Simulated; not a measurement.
**AlGa3N4: other elements on the same sites**

The structure type of AlGa3N4 is kept and its elements are changed: Ga → Tl, N → P. Wanted are volume, gap and formation energy of each.

Program: an electronic-structure code. Level of theory: DFT r2SCAN, scalar-relativistic, plane waves, PAW. These are calculated values, not measurements.

1 further run of the same task is left out (set aside as unsound or not needed). Runs told in other sessions of the task aren't counted.

### 1 The structure to begin with

Symmetry: P-43m, No. 215, cubic system. Conventional cell: a = 4.465 Å, b = 4.465 Å, c = 4.465 Å, α = 90.00°, β = 90.00°, γ = 90.00°. Al (site symmetry -43m) has 4 N at 1.89 Å in its first shell of neighbours. Ga (site symmetry -42m) is surrounded by 4 N at 1.95 Å. N (site symmetry 3m) is surrounded by 1 Al at 1.89 Å and 3 Ga at 1.95 Å.

As a file:

```xyz
8
Lattice="4.4653 0.0000 0.0000 0.0000 4.4653 0.0000 0.0000 0.0000 4.4653" Properties=species:S:1:pos:R:3 pbc="T T T"
Al    0.0000    0.0000    0.0000
Ga    2.2327    2.2327    0.0000
Ga    2.2327    0.0000    2.2327
Ga    0.0000    2.2327    2.2327
N     3.3729    3.3729    1.0924
N     3.3729    1.0924    3.3729
N     1.0924    3.3729    3.3729
N     1.0924    1.0924    1.0924
```

It goes back to an entry of the Materials Project, which need not be the stable form.

It is the result of an earlier relaxation at this level (volume 11.13 Å³/atom; gap on the mesh: 2.82 eV).

### 2 The gap over the whole zone

Input file input.yaml:

```yaml
crystal:
  lattice:
    - [4.4653444451, 0.0, 0.0]
    - [0.0, 4.4653444451, 0.0]
    - [0.0, 0.0, 4.4653444451]
  atoms:
    - { symbol: Al, position: [0.0, 0.0, 0.0] }
    - { symbol: Ga, position: [0.5, 0.5, 0.0] }
    - { symbol: Ga, position: [0.5, 0.0, 0.5] }
    - { symbol: Ga, position: [0.0, 0.5, 0.5] }
    - { symbol: "N", position: [0.7553510551, 0.7553510551, 0.2446489449] }
    - { symbol: "N", position: [0.7553510551, 0.2446489449, 0.7553510551] }
    - { symbol: "N", position: [0.2446489449, 0.7553510551, 0.7553510551] }
    - { symbol: "N", position: [0.2446489449, 0.2446489449, 0.2446489449] }
basis:
  ecutwfc: 500
kpoints:
  mp_grid: { grid: [6, 6, 6] }
  band_path: { path: [VBM, CBM], npoints: 2 }
hamiltonian:
  xc: r2scan
scf:
  occupations: { method: gaussian, width: 0.02 }
output:
  forces: true
  stress: true
  eigenvalues: true
checkpoint:
  read: start.run
  write: ck
  compress: false
  write_wavefunctions: false
  write_every: 100000
```

Started as:

```console
$ dft run input.yaml --threads 2 --pin off --max-ram 5120MiB --backend cpu --events-out ev --progress --plain --runs-dir out
```

What it wrote:

```text
Warning: RAYON_NUM_THREADS=2 ignored (pool sized by the plan → 2); use --threads N
Engine: dft, x86_64-unknown-linux-gnu
Pseudopotentials: kind: paw
Pseudopotential: Al, paw, valence charge 3, recommended cutoff 500 eV (meta_gga), Al.paw
Pseudopotential: Ga, paw, valence charge 13, recommended cutoff 500 eV (meta_gga), Ga.paw
Pseudopotential: N, paw, valence charge 5, recommended cutoff 500 eV (meta_gga), N.paw
Functional definition: r2SCAN
  parameter k0 = 0.174
  parameter k1 = 0.065
  parameter a1 = 4.9479
  exchange = r2scan_x(k0 = k0, k1 = k1, a1 = a1)
  correlation = r2scan_c
Crystal: 8 atoms, lattice volume = 89.036 Å³
Basis set: ecut = 500 eV, 2301 PW (Γ), exchange–correlation on 144×144×144 points (64 copies of the dense FFT grid, shifted against one another)
Bands: 39, of which v1, the nominal top of the filled ones, is band 31 counted from 1 (30 counted from 0)
Symmetry: 24 space group operations
Space group: P-43m (ITA 215), of the structure as read, at distance tolerance 4.5e-5 Å
k-points: 20 of 216 (time reversal used)
Non-local potential: Al, projectors of the file, l = 0: 2, l = 1: 2, l = 2: 1
Non-local potential: Ga, projectors of the file, l = 0: 2, l = 1: 2, l = 2: 3, l = 3: 1
Non-local potential: N, projectors of the file, l = 0: 2, l = 1: 2, l = 2: 1
PAW form: soft (Blöchl's): semilocal exchange-correlation on the pseudo side does not see the compensation charge
PAW frozen core: Al, regenerated for the run's functional (the file was generated under x = pbe(κ = 0.804, μ = 0.2195149727645171), c = pbe(β = 0.06672455060314922))
PAW frozen core: Ga, regenerated for the run's functional (the file was generated under x = pbe(κ = 0.804, μ = 0.2195149727645171), c = pbe(β = 0.06672455060314922))
PAW frozen core: N, regenerated for the run's functional (the file was generated under x = pbe(κ = 0.804, μ = 0.2195149727645171), c = pbe(β = 0.06672455060314922))
PAW one-centre angular grid: Al, 302 points (default); XC on 160 Gauss nodes
PAW one-centre angular grid: Ga, 590 points (default); XC on 160 Gauss nodes
PAW one-centre angular grid: N, 302 points (default); XC on 160 Gauss nodes
Initial density: read from a saved state, or passed on in memory by an earlier SCF of this step, an earlier step, the calling program or the single point that the run made first
Initial wavefunctions: pseudopotential atomic-orbital guess
Functional: x = r2scan, c = r2scan; τ floored in thin density (d = 2e-4 eV/Å³)
iter 1 solved again at ethr=2.82e-8 eV; its pass at ethr=3.10e-3 eV (dr2=1.75e-5 eV) is discarded
SCF iter   1: F=—  HF=-13457.550732 eV  |F-HF|=—  |Δ(HF+E_count)|=         —  Δρ=1.92e-7  dr2=2.86e-11  dr2_τ=1.19e-12  ethr=2.82e-8  ⟨swp⟩=3.1  Hψ=5372  notcnv=0
eigensolver tolerance schedule: the retry pair's looser diagonalisation over-reported the residual by 612946.60 of it (diagonalisation noise at an unbounded share of the residual, at the tolerance the schedule requests for it); recorded, not acted on — ethr = c·dr2/N_el stays at c = 1.0e-1
preconditioner: auto → Resta (q_TF=auto, 2.569 Å⁻¹)  ε∞=4.3  [insulator: Δε(μ)=2.817 eV  Ē_g=17.160 eV  σ=0.020 eV  W_gap=1.00  n_scr=26 (ndim 8)  ℏωp=31.0 eV  f_vac=0.000  D(μ)=0.00/eV (n_scr^D=0)  ε∞_Penn≈4.3]
SCF iter   2: F=-13457.550732 eV  HF=-13457.550732 eV  |F-HF|=7.28e-12  |Δ(HF+E_count)|=   6.03e-9  Δρ=1.55e-7  dr2=1.87e-11  dr2_τ=6.53e-13  ethr=1.00e-12  ⟨swp⟩=5.9  Hψ=2503  notcnv=0
SCF 1 converged in 2 iterations: F = -13457.550732 eV  dr2 = 1.87e-11
NSCF: frozen V_eff on 20 k-points
NSCF: frozen V_eff on 20 k-points
NSCF: frozen V_eff on 20 k-points
NSCF: frozen V_eff on 2 k-points
NSCF: frozen V_eff on 3 k-points
NSCF: frozen V_eff on 3 k-points
NSCF: frozen V_eff on 3 k-points
NSCF: frozen V_eff on 3 k-points
NSCF: frozen V_eff on 3 k-points
NSCF: frozen V_eff on 3 k-points
SCF converged after 2 iterations
Free energy (F): -13457.550732 eV
Harris-Foulkes:  -13457.550732 eV  (|F-HF|=7.28e-12)
Internal energy: -13457.550732 eV  (E = F + TS)
E sigma→0 (E₀):  -13457.550732 eV
Fermi energy:    10.193270 eV
--- Per-component energies (eV) ---
  E_band       = -45.950899
  E_kinetic    = 901.715099
  E_local      = -6515.422850  (includes V_loc(G=0)·N_el)
  E_nonlocal   = 1483.486397
  E_hartree    = 2992.242931
  E_xc         = -464.147951
  E_vxc        = -550.049082  (∫ρ·V_xc dr)
  E_paw        = -7014.166893  (= ΣΔE_a)
  E_vpaw       = -1380.115747  (= ΣTr[D̂ρ^β])
  E_aug_tail   = -0.000037  (compensation charges beyond the density's cutoff)
  E_vtau       = 29.949795  (kinetic-family band-sum trace: ∫τ·v_τ [+ j·A + Jᵃ·Aᵃ] dr)
  E_ewald      = -4839.119852
  E_core_change = -2.137576  (= ΣΔE_core)
  E_smearing   = -0.000000  (= −TS)
  E_closure    = -0.000000  (closes the sum)
  Σ components = -13457.550732   (vs F -13457.550732, Δ=0.00e0)
--- Forces (eV/Å), atoms counted from 1 ---
  atom   1  Al    -0.00000000     0.00000000     0.00000000
  atom   2  Ga    -0.00000000     0.00000000    -0.00000000
  atom   3  Ga    -0.00000000    -0.00000000     0.00000000
  atom   4  Ga    -0.00000000     0.00000000     0.00000000
  atom   5  N     -0.00052019    -0.00052019     0.00052019
  atom   6  N     -0.00052019     0.00052019    -0.00052019
  atom   7  N      0.00052019    -0.00052019    -0.00052019
  atom   8  N      0.00052019     0.00052019     0.00052019
  max |Σ_I F_I| component: 1.34e-16 eV/Å
--- Stress (GPa, compression-positive) ---
        0.008251       0.000000      -0.000000
       -0.000000       0.008251      -0.000000
        0.000000      -0.000000       0.008251
  P = ⅓ Tr σ = 0.0083 GPa (0.083 kbar)
--- Band table (eV; the first three rows and the last of 20) ---
  k-point 0: bands = ["-7.7082", "-6.3526", "-6.3526", "-6.3526", "-4.7841", "-4.7841", "-4.7841", "-4.7832", "-4.6791", "-4.6791", "-4.5601", "-4.5601", "-4.5601", "-4.5115", "-4.5115", "-4.4467", "-3.2392", "-3.2392", "-3.2392", "2.6733", "2.6733", "3.4369", "6.2440", "6.2440", "6.2440", "6.2689", "6.2689", "6.2689", "8.7848", "8.7848", "8.7848", "11.6016", "12.7118", "12.7118", "12.7118", "15.9643", "15.9643", "18.0260", "20.4209"]
  k-point 1: bands = ["-7.5977", "-6.4025", "-6.3549", "-6.3549", "-4.7884", "-4.7801", "-4.7801", "-4.7467", "-4.6750", "-4.6668", "-4.5907", "-4.5907", "-4.5581", "-4.5233", "-4.5113", "-4.4561", "-3.4944", "-3.1838", "-3.1838", "2.7937", "2.9599", "3.6279", "5.9627", "5.9969", "5.9969", "6.0259", "6.3999", "6.3999", "8.0800", "8.5931", "8.5931", "12.3418", "13.0342", "13.3042", "13.3042", "16.1889", "16.4649", "18.3049", "19.8851"]
  k-point 2: bands = ["-7.2996", "-6.5746", "-6.3597", "-6.3597", "-4.7631", "-4.7631", "-4.7561", "-4.6950", "-4.6564", "-4.6564", "-4.6519", "-4.6403", "-4.5489", "-4.5427", "-4.5122", "-4.4809", "-4.0065", "-3.0757", "-3.0757", "3.1077", "3.4223", "4.3093", "5.3125", "5.5490", "5.5490", "5.5625", "6.7997", "6.7997", "6.8525", "8.0866", "8.0866", "13.5641", "13.8349", "14.6644", "14.6644", "16.6767", "17.5757", "18.2901", "19.5126"]
  k-point 19: bands = ["-6.7314", "-6.5336", "-6.5336", "-6.5336", "-4.7863", "-4.7863", "-4.7863", "-4.7161", "-4.7161", "-4.5879", "-4.5879", "-4.5879", "-4.4821", "-4.4821", "-4.4821", "-3.7222", "-3.7222", "-3.7222", "-3.2622", "1.8044", "1.8044", "1.8044", "2.4005", "7.7336", "7.7336", "7.7336", "8.0291", "8.0291", "8.0971", "8.0971", "8.0971", "14.3751", "14.3751", "14.3751", "15.7198", "18.5794", "18.5794", "18.5794", "19.0132"]
```

Run time: 32 s. Hardware: 2 threads of Intel Xeon at 2.50GHz (Skylake/Cascade Lake), shared host; peak memory 0.55 GiB.

start.run is the saved state of the run that this one goes on from.

Valence top (0.000, 0.000, 0.000), conduction bottom (0.000, 0.000, 0.000) in fractional k; the gap is 2.817 eV.

### 3 Swap Ga → Tl, N → P

AlTl3P4 starts from the relaxed positions of AlGa3N4, with all lengths scaled by 1.172, a guess from tabulated radii.

### 4 A first look at the start (AlTl3P4)

Input file input.yaml:

```yaml
crystal:
  lattice:
    - [5.2331230033, 0.0, 0.0]
    - [0.0, 5.2331230033, 0.0]
    - [0.0, 0.0, 5.2331230033]
  atoms:
    - { symbol: Al, position: [0.0, 0.0, 0.0] }
    - { symbol: Tl, position: [0.5, 0.5, 0.0] }
    - { symbol: Tl, position: [0.5, 0.0, 0.5] }
    - { symbol: Tl, position: [0.0, 0.5, 0.5] }
    - { symbol: P, position: [0.7553510551, 0.7553510551, 0.2446489449] }
    - { symbol: P, position: [0.7553510551, 0.2446489449, 0.7553510551] }
    - { symbol: P, position: [0.2446489449, 0.7553510551, 0.7553510551] }
    - { symbol: P, position: [0.2446489449, 0.2446489449, 0.2446489449] }
basis:
  ecutwfc: 500
kpoints:
  mp_grid: { grid: [4, 4, 4] }
hamiltonian:
  xc: r2scan
scf:
  occupations: { method: gaussian, width: 0.1 }
output:
  forces: true
  stress: true
  eigenvalues: true
```

Started as:

```console
$ dft run input.yaml --threads 2 --pin off --max-ram 5120MiB --backend cpu --events-out ev --progress --plain --runs-dir out
```

What it wrote, shortened:

```text
[...]
SCF converged after 6 iterations
Free energy (F): -37945.935050 eV
[...]
E sigma→0 (E₀):  -37945.935050 eV
Fermi energy:    12.602040 eV
[...]
--- Forces (eV/Å), atoms counted from 1 ---
  atom   1  Al    -0.00000000     0.00000000    -0.00000000
  atom   2  Tl    -0.00000000     0.00000000     0.00000000
  atom   3  Tl    -0.00000000    -0.00000000     0.00000000
[...]
  atom   5  P      1.39231717     1.39231717    -1.39231717
  atom   6  P      1.39231717    -1.39231717     1.39231717
  atom   7  P     -1.39231717     1.39231717     1.39231717
  atom   8  P     -1.39231717    -1.39231717    -1.39231717
[...]
--- Stress (GPa, compression-positive) ---
       51.554371       0.000000       0.000000
       -0.000000      51.554371      -0.000000
        0.000000      -0.000000      51.554371
  P = ⅓ Tr σ = 51.5544 GPa (515.544 kbar)
--- Band table (eV; the first three rows and the last of 10) ---
[...]
```

It took 13 s on 2 threads of Intel Xeon at 2.50GHz (Skylake/Cascade Lake), shared host; peak memory 0.63 GiB.

From the probe: pressure 51.6 GPa, largest force 2.41 eV/Å, gap on this mesh 1.39 eV. Stress or forces are large, so a loose relaxation on a coarse mesh comes first.

[end of part 1 of 3]
